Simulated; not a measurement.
# ScAl: a response run at many settings, part 3 of 3

The task, for ScAl: relax the cell, tighten the relaxation for response calculations and test how the response depends on the settings, sound and unsound.

DFT LDA, scalar-relativistic, plane waves, PAW. Earlier steps stand in the parts before.

### 12 The same with field response asked for

File input.yaml:

```yaml
crystal:
  lattice:
    - [3.3103785511, 0.0, 0.0]
    - [0.0, 3.3103785511, 0.0]
    - [0.0, 0.0, 3.3103785511]
  atoms:
    - { symbol: Sc, position: [0.5, 0.5, 0.5] }
    - { symbol: Al, position: [0.0, 0.0, 0.0] }
basis:
  ecutwfc: 420
kpoints:
  mp_grid: { grid: [12, 12, 12] }
hamiltonian:
  xc: lda
scf:
  occupations: { method: fermi_dirac, width: 0.15 }
  max_iter: 70
output:
  eigenvalues: true
phonons:
  method: dfpt
  dielectric: true
```

Command:

```console
$ dft run input.yaml --threads 1 --pin off --max-ram 3072MiB --backend cpu --events-out ev --progress --plain --runs-dir out
```

Standard output:

```text
Warning: phonons.dielectric: true without phonons.rigid_motions: the static dielectric tensor ε⁰ will be withheld (ε∞, Z* and the rows of modes are given); for a crystal or a slab, whose only rigid motions are the translations, set phonons.rigid_motions: translations
Warning: RAYON_NUM_THREADS=1 ignored (pool sized by the plan → 1); use --threads N
Engine: dft, x86_64-unknown-linux-gnu
Pseudopotentials: kind: paw
Pseudopotential: Sc, paw, valence charge 11, recommended cutoff 420 eV (normal), Sc.paw
Pseudopotential: Al, paw, valence charge 3, recommended cutoff 420 eV (normal), Al.paw
Functional definition: SPW92
  exchange = slater_x
  correlation = pw_c
Crystal: 2 atoms, lattice volume = 36.277 Å³
Basis set: ecut = 420 eV, 739 PW (Γ), exchange–correlation on 48×48×48 points (8 copies of the dense FFT grid, shifted against one another)
Bands: 11, of which v1, the nominal top of the filled ones, is band 7 counted from 1 (6 counted from 0)
Symmetry: 48 space group operations
k-points: 196 of 1728 (irreducible under 8 space group operations, time reversal used)
Non-local potential: Sc, projectors of the file, l = 0: 3, l = 1: 2, l = 2: 3, l = 3: 1
Non-local potential: Al, projectors of the file, l = 0: 2, l = 1: 2, l = 2: 1
PAW form: soft (Blöchl's): semilocal exchange-correlation on the pseudo side does not see the compensation charge
PAW frozen core: Sc, regenerated for the run's functional, and the local potential with it (the file was generated under x = pbe(κ = 0.804, μ = 0.2195149727645171), c = pbe(β = 0.06672455060314922))
PAW frozen core: Al, regenerated for the run's functional, and the local potential with it (the file was generated under x = pbe(κ = 0.804, μ = 0.2195149727645171), c = pbe(β = 0.06672455060314922))
PAW one-centre angular grid: Sc, 590 points (default); XC on 64 Gauss nodes
PAW one-centre angular grid: Al, 110 points (default); XC on 64 Gauss nodes
Initial density: superposition of atomic densities (neutral atoms: chi_scale 0, normalization atom), corrected by the library's trained network
Initial wavefunctions: pseudopotential atomic-orbital guess
Functional: x = slater, c = lda
SCF iter   1: F=—  HF=-2602.904599 eV  |F-HF|=—  |Δ(HF+E_count)|=         —  Δρ=4.20e-3  dr2=7.26e-3  ethr=1.77e-3  ⟨swp⟩=5.0  Hψ=11450  notcnv=0
preconditioner: auto → none  [metal: Δε(μ)=0.052 eV  Ē_g=5.075 eV  σ=0.150 eV  W_gap=0.09  n_scr=6 (ndim 8)  ℏωp=15.1 eV  f_vac=0.000  D(μ)=0.93/eV (n_scr^D=6)  sad-step TF]
SCF iter   2: F=—  HF=-2602.903469 eV  |F-HF|=—  |Δ(HF+E_count)|=   1.13e-3  Δρ=2.56e-3  dr2=2.33e-3  ethr=5.18e-5  ⟨swp⟩=1.0  Hψ=3724  notcnv=0
SCF iter   3: F=—  HF=-2602.903110 eV  |F-HF|=—  |Δ(HF+E_count)|=   3.60e-4  Δρ=5.72e-4  dr2=1.95e-4  ethr=1.67e-5  ⟨swp⟩=1.9  Hψ=2639  notcnv=0
SCF iter   4: F=—  HF=-2602.903055 eV  |F-HF|=—  |Δ(HF+E_count)|=   5.43e-5  Δρ=1.47e-4  dr2=7.26e-6  ethr=1.39e-6  ⟨swp⟩=2.9  Hψ=3994  notcnv=0
SCF iter   5: F=—  HF=-2602.903056 eV  |F-HF|=—  |Δ(HF+E_count)|=   8.24e-7  Δρ=1.20e-5  dr2=5.28e-8  ethr=5.19e-8  ⟨swp⟩=2.7  Hψ=3637  notcnv=0
SCF iter   6: F=—  HF=-2602.903055 eV  |F-HF|=—  |Δ(HF+E_count)|=   5.69e-7  Δρ=1.28e-6  dr2=3.76e-10  ethr=3.77e-10  ⟨swp⟩=2.3  Hψ=2800  notcnv=0
SCF iter   7: F=-2602.903055 eV  HF=-2602.903055 eV  |F-HF|=1.36e-12  |Δ(HF+E_count)|=  1.56e-10  Δρ=7.15e-8  dr2=1.68e-12  ethr=1.00e-12  ⟨swp⟩=5.0  Hψ=8112  notcnv=0
the search or the solves at the SCF's close seem to have found levels that the self-consistency loop had missed (the run counts 2). By its estimate they hold under 1e-12 electrons; where the run keeps them, the occupations were computed again with them
SCF 1 converged in 7 iterations: F = -2602.903055 eV  dr2 = 1.68e-12
Step failed. What follows is not a result of the run: it is the report of the last solve that finished, which converged after 7 SCF iterations.
Free energy (F): -2602.903055 eV
Harris-Foulkes:  -2602.903055 eV  (|F-HF|=1.36e-12)
Internal energy: -2602.830095 eV  (E = F + TS)
E sigma→0 (E₀):  -2602.866575 eV
Entropy (-TS):   -0.072961 eV (-36.480 meV/atom)
Fermi energy:    9.957282 eV
--- Per-component energies (eV) ---
  E_band       = -142.862150
  E_kinetic    = 286.377511
  E_local      = -899.984012  (includes V_loc(G=0)·N_el)
  E_nonlocal   = 98.365020
  E_hartree    = 326.778158
  E_xc         = -143.551886
  E_vxc        = -159.264873  (∫ρ·V_xc dr)
  E_paw        = -1353.843691  (= ΣΔE_a)
  E_vpaw       = -121.912153  (= ΣTr[D̂ρ^β])
  E_aug_tail   = 0.000006  (compensation charges beyond the density's cutoff)
  E_ewald      = -917.331841
  E_core_change = 0.360639  (= ΣΔE_core)
  E_smearing   = -0.072961  (= −TS)
  E_closure    = -0.000000  (closes the sum)
  Σ components = -2602.903055   (vs F -2602.903055, Δ=0.00e0)
--- Band table (eV; the first three rows and the last of 196) ---
  k-point 0: bands = ["-38.7997", "-17.6614", "-17.6614", "-17.6614", "1.3728", "9.2263", "9.2263", "12.8046", "12.8046", "12.8046", "13.9447"]
  k-point 1: bands = ["-38.7983", "-17.6768", "-17.6600", "-17.6600", "1.4769", "9.1371", "9.2792", "12.4708", "12.4708", "12.8207", "13.6532"]
  k-point 2: bands = ["-38.7947", "-17.7186", "-17.6563", "-17.6563", "1.7843", "8.7799", "9.4309", "11.9333", "11.9333", "12.8654", "13.2216"]
  k-point 195: bands = ["-38.7424", "-17.8222", "-17.8222", "-17.8222", "7.3213", "7.3213", "7.3213", "9.6912", "13.1206", "13.1206", "13.1206"]
End of that report.
Error: Γ-DFPT ε∞ and Z* are undefined for a ground state with partly filled bands, as here, since free carriers in a crystal screen a static homogeneous field. In a gapped crystal the cause is smearing tails, as with the default Fermi–Dirac width of 0.1 eV at gaps under some 2 eV. If the crystal has a gap, set `scf.occupations.method: fixed`, or, in a phonon run without `phonons.dynamical_quadrupoles`, leave `phonons.dielectric` out where the run then makes a separate unit-cell calculation, which fills bands by count (see `phonons.dielectric`). To request no field response, set to `false` whichever of `phonons.dynamical_quadrupoles` and `phonons.dielectric` is `true`, or `phonons.dielectric` where neither is, or remove the `dielectric:` section
```

Run time: 4.5 s. Hardware: 1 thread of Intel Xeon Platinum 8375C at 2.90GHz (Ice Lake), shared host; peak memory 0.41 GiB.

The run ended with an error.

### 13 The same with k mesh 4×4×4

input.yaml, as its differences from that of step 12:

```diff
@@ -11,3 +11,3 @@
 kpoints:
-  mp_grid: { grid: [12, 12, 12] }
+  mp_grid: { grid: [4, 4, 4] }
 hamiltonian:
@@ -16,3 +16,2 @@
   occupations: { method: fermi_dirac, width: 0.15 }
-  max_iter: 70
 output:
@@ -21,2 +20 @@
   method: dfpt
-  dielectric: true
```

Command:

```console
$ dft run input.yaml --threads 1 --pin off --max-ram 3072MiB --backend cpu --events-out ev --progress --plain --runs-dir out
```

Standard output, cut to the lines that bear on the results:

```text
Warning: RAYON_NUM_THREADS=1 ignored (pool sized by the plan → 1); use --threads N
[...]
[... 4 set-up lines as earlier in the session ...]
[...]
Crystal: 2 atoms, lattice volume = 36.277 Å³
[...]
  k mesh reduced under 8 symmetry operations, with k and −k counted as one. Each operation leaves every solved perturbation unchanged. A smaller set is not used because it would not reduce the number of displacements times k-points to solve
  ASR residual: 1.474e-3 → 0.000e0 eV/Å²; symmetrization residual: 1.871e-6 eV/Å²
  ASR residual per site (eV/Å²): 1.47e-3 1.12e-5
  Γ frequencies (cm⁻¹): 0.00 0.00 0.00 299.72 299.72 299.72
  non-analytic LO–TO correction: not included (Born effective charges unavailable; polar crystals: no LO–TO splitting at Γ)
```

Wall time 2.3 s (1 thread of Intel Xeon Platinum 8375C at 2.90GHz (Ice Lake), shared host); peak memory 0.39 GiB.

### 14 Cost and shift, setting by setting

The optical modes at Γ (cm⁻¹, by rank, no LO field; i: imaginary), the largest shift from the reference and the CPU time:

| setting | mode 1 | largest shift (cm⁻¹) | CPU time |
| --- | --- | --- | --- |
| reference settings | 295 | 0 | 16 s |
| occupations gaussian, width 0.005 eV | 295 | 0.2 | 14 s |
| k mesh 5×5×5 | 294 | 1.3 | 2.4 s |
| XC grid level 3 | 295 | 0.0 | 16 s |
| Raman tensors under finite displacements | refused | – | 0.03 s |
| cutoff 200 eV | 283 | 12.0 | 7.2 s |
| symmetry detection off | 295 | 0.0 | 2.4 min |
| field response asked for | error | – | 4.5 s |
| k mesh 4×4×4 | 300 | 4.7 | 2.3 s |

### 15 What came out

This closing draws on all 3 parts. Changes of volume or cell count from the first structure of part 1.

```
                                                               quantity                                                                      value
                                                           relaxed cell  a = 3.310 Å, b = 3.310 Å, c = 3.310 Å, α = 90.00°, β = 90.00°, γ = 90.00°
                                                   space group (0.01 Å)                                                            Pm-3m (No. 221)
                                                                 volume                                                              18.14 Å³/atom
formation energy (elements from runs with the same settings, not shown)                                                              -0.49 eV/atom
                                                     optical modes at Γ                                                                   295 cm⁻¹
                                                         settings tried                                                                          8
                                                       without a result                                                                          2
                                                          largest shift                                                  12.0 cm⁻¹ (cutoff 200 eV)
```

What this shows: The relaxed volume is 5.2 % smaller than at the start. No zone-centre mode is imaginary. That tests stability at Γ alone. Largest effect: cutoff 200 eV (12.0 cm⁻¹). The run with k mesh 5×5×5 stays within 1 % of the largest value at 15 % of the CPU time (shared host, so times are rough). Finer settings test the reference itself: XC grid level 3 shifts it by 0.0 cm⁻¹. No result came from: Raman tensors under finite displacements (refused); field response asked for (error). For a metal these values are sensitive to the k mesh.
